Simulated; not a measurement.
**Molecular dynamics of LiMg₈Pd₄Au₄**

Input:

```yaml
accuracy: low
crystal:
  lattice:
    - [6.412343, 0.0, 0.0]
    - [0.0, 6.412343, 0.0]
    - [0.0, 0.0, 6.412343]
  atoms:
    - { symbol: Mg, position: [0.25234981, 0.26080673, 0.24520625] }
    - { symbol: Mg, position: [0.76239902, 0.75207782, 0.74461033] }
    - { symbol: Pd, position: [0.00165218, 0.00675073, -0.00115775] }
    - { symbol: Au, position: [0.50863758, 0.50855221, 0.50035322] }
    - { symbol: Mg, position: [0.77208533, 0.73902515, 0.24819902] }
    - { symbol: Mg, position: [0.26081504, 0.25242715, 0.74454059] }
    - { symbol: Pd, position: [0.5046642, 0.50340412, -0.01130611] }
    - { symbol: Au, position: [0.01594187, -0.00234093, 0.49665688] }
    - { symbol: Mg, position: [0.73317197, 0.22705708, 0.75617213] }
    - { symbol: Mg, position: [0.26101662, 0.75457599, 0.22507354] }
    - { symbol: Pd, position: [0.49726121, -0.01201576, 0.4853469] }
    - { symbol: Au, position: [0.01525054, 0.50417115, -0.02901216] }
    - { symbol: Mg, position: [0.29749065, 0.80653984, 0.7986896] }
    - { symbol: Mg, position: [0.74839308, 0.25306041, 0.2246195] }
    - { symbol: Pd, position: [-0.06470235, 0.42195613, 0.49263126] }
    - { symbol: Au, position: [0.52745503, 0.00554062, 0.03045977] }
    - { symbol: Li, position: [0.15602653, 0.63954895, 0.5575639] }
basis:
  ecutwfc: 420.0
kpoints:
  mp_grid: { grid: [2, 2, 2] }
hamiltonian:
  xc: pbesol
scf:
  occupations: { method: fermi_dirac, width: 0.15 }
  lower_state_search: "off"
md:
  timestep: 1
  n_steps: 300
  ensemble: nvt_nose_hoover
  temperature: 900.0
  initial_velocities: maxwell_boltzmann
  seed: 955808
  nose_hoover: { tau: 200.0, chain_length: 1 }
```

Launched with:

```bash
$ dft run input.yaml --threads 2 --pin off --max-ram 5120MiB --backend cpu --events-out ev --progress --plain --runs-dir out
```

It starts from a relaxed structure.

Output, in part (step lines):

```
md step     0: t =     0.00 fs  T =   900.0 K  F+E_penalty+E_count = -95162.80190751 eV  E_kin = 1.861344 eV  conserved = -95160.94056353 eV  (7 SCF iters)
md step     1: t =     1.00 fs  T =   897.6 K  F+E_penalty+E_count = -95162.79684243 eV  E_kin = 1.856292 eV  conserved = -95160.94055068 eV  (7 SCF iters)
md step     2: t =     2.00 fs  T =   891.1 K  F+E_penalty+E_count = -95162.78355639 eV  E_kin = 1.843026 eV  conserved = -95160.94053040 eV  (6 SCF iters)
md step     3: t =     3.00 fs  T =   880.9 K  F+E_penalty+E_count = -95162.76236166 eV  E_kin = 1.821861 eV  conserved = -95160.94050247 eV  (7 SCF iters)
md step     4: t =     4.00 fs  T =   867.1 K  F+E_penalty+E_count = -95162.73369666 eV  E_kin = 1.793235 eV  conserved = -95160.94046683 eV  (7 SCF iters)
md step     5: t =     5.00 fs  T =   849.9 K  F+E_penalty+E_count = -95162.69811257 eV  E_kin = 1.757698 eV  conserved = -95160.94042541 eV  (3 SCF iters)
md step     6: t =     6.00 fs  T =   829.7 K  F+E_penalty+E_count = -95162.65625788 eV  E_kin = 1.715901 eV  conserved = -95160.94037943 eV  (3 SCF iters)
md step     7: t =     7.00 fs  T =   806.8 K  F+E_penalty+E_count = -95162.60886122 eV  E_kin = 1.668572 eV  conserved = -95160.94032953 eV  (2 SCF iters)
[... lines left out ...]
md step   299: t =   299.00 fs  T =   922.9 K  F+E_penalty+E_count = -95161.68842990 eV  E_kin = 1.908654 eV  conserved = -95160.93998163 eV  (3 SCF iters)
md step   300: t =   300.00 fs  T =   925.5 K  F+E_penalty+E_count = -95161.68367671 eV  E_kin = 1.914071 eV  conserved = -95160.93997968 eV  (8 SCF iters)
```

The steps, from the saved trajectory:

```csv
time (fs),T (K),potential energy less start (eV),conserved less start (meV/atom)
0,900,0.000,0.00
10,726,0.360,0.02
20,446,0.942,0.05
30,353,1.136,0.05
40,462,0.915,0.03
50,546,0.751,0.02
60,533,0.791,0.03
70,519,0.834,0.03
80,496,0.898,0.02
90,404,1.103,0.03
100,350,1.231,0.04
110,449,1.045,0.03
120,537,0.890,0.02
130,549,0.896,0.03
140,547,0.933,0.03
150,566,0.931,0.03
160,560,0.983,0.03
170,519,1.105,0.04
180,522,1.141,0.04
190,550,1.126,0.04
200,575,1.122,0.03
210,593,1.137,0.05
220,672,1.033,0.03
230,689,1.063,0.04
240,670,1.169,0.04
250,663,1.251,0.04
260,656,1.333,0.05
270,736,1.242,0.04
280,779,1.234,0.05
290,847,1.182,0.05
300,925,1.118,0.03
```

The run went to its last step. The conserved energy stayed within 0.054 meV per atom of its start (net change 0.034 meV per atom), so the integration is sound. The mean temperature of the second half is 28 % below the set value. A run of 0.3 ps of so small a system gives no equilibrium averages. Limits of this set-up: coarse k mesh, a small cell, in which the defect meets its images, low accuracy level.

Mean squared displacements from the first frame to the last, about the centre of mass: Mg 0.20 Å², Pd 0.38 Å², Au 0.05 Å², Li 2.43 Å².

Last frame:

```xyz
17
Lattice="6.4123 0.0000 0.0000 0.0000 6.4123 0.0000 0.0000 0.0000 6.4123" Properties=species:S:1:pos:R:3
Mg 1.683 1.461 1.606
Mg 5.073 4.970 4.784
Pd 0.008 -0.257 0.275
Au 3.365 3.237 3.377
Mg 4.561 4.857 1.421
Mg 1.445 1.118 5.281
Pd 3.124 2.928 -0.056
Au 0.026 -0.116 3.159
Mg 5.011 1.658 5.062
Mg 1.753 4.736 1.821
Pd 3.290 0.044 3.322
Au 0.126 3.259 -0.129
Mg 1.963 4.691 4.876
Mg 4.904 1.629 1.762
Pd -0.393 3.718 2.745
Au 3.297 0.003 -0.187
Li 1.069 2.544 3.639
```

Time of the run: 23 min on 2 threads of Intel(R) Xeon(R) Platinum 8375C CPU @ 2.90GHz (Ice Lake), on a shared host, peak memory 1.1 GiB.
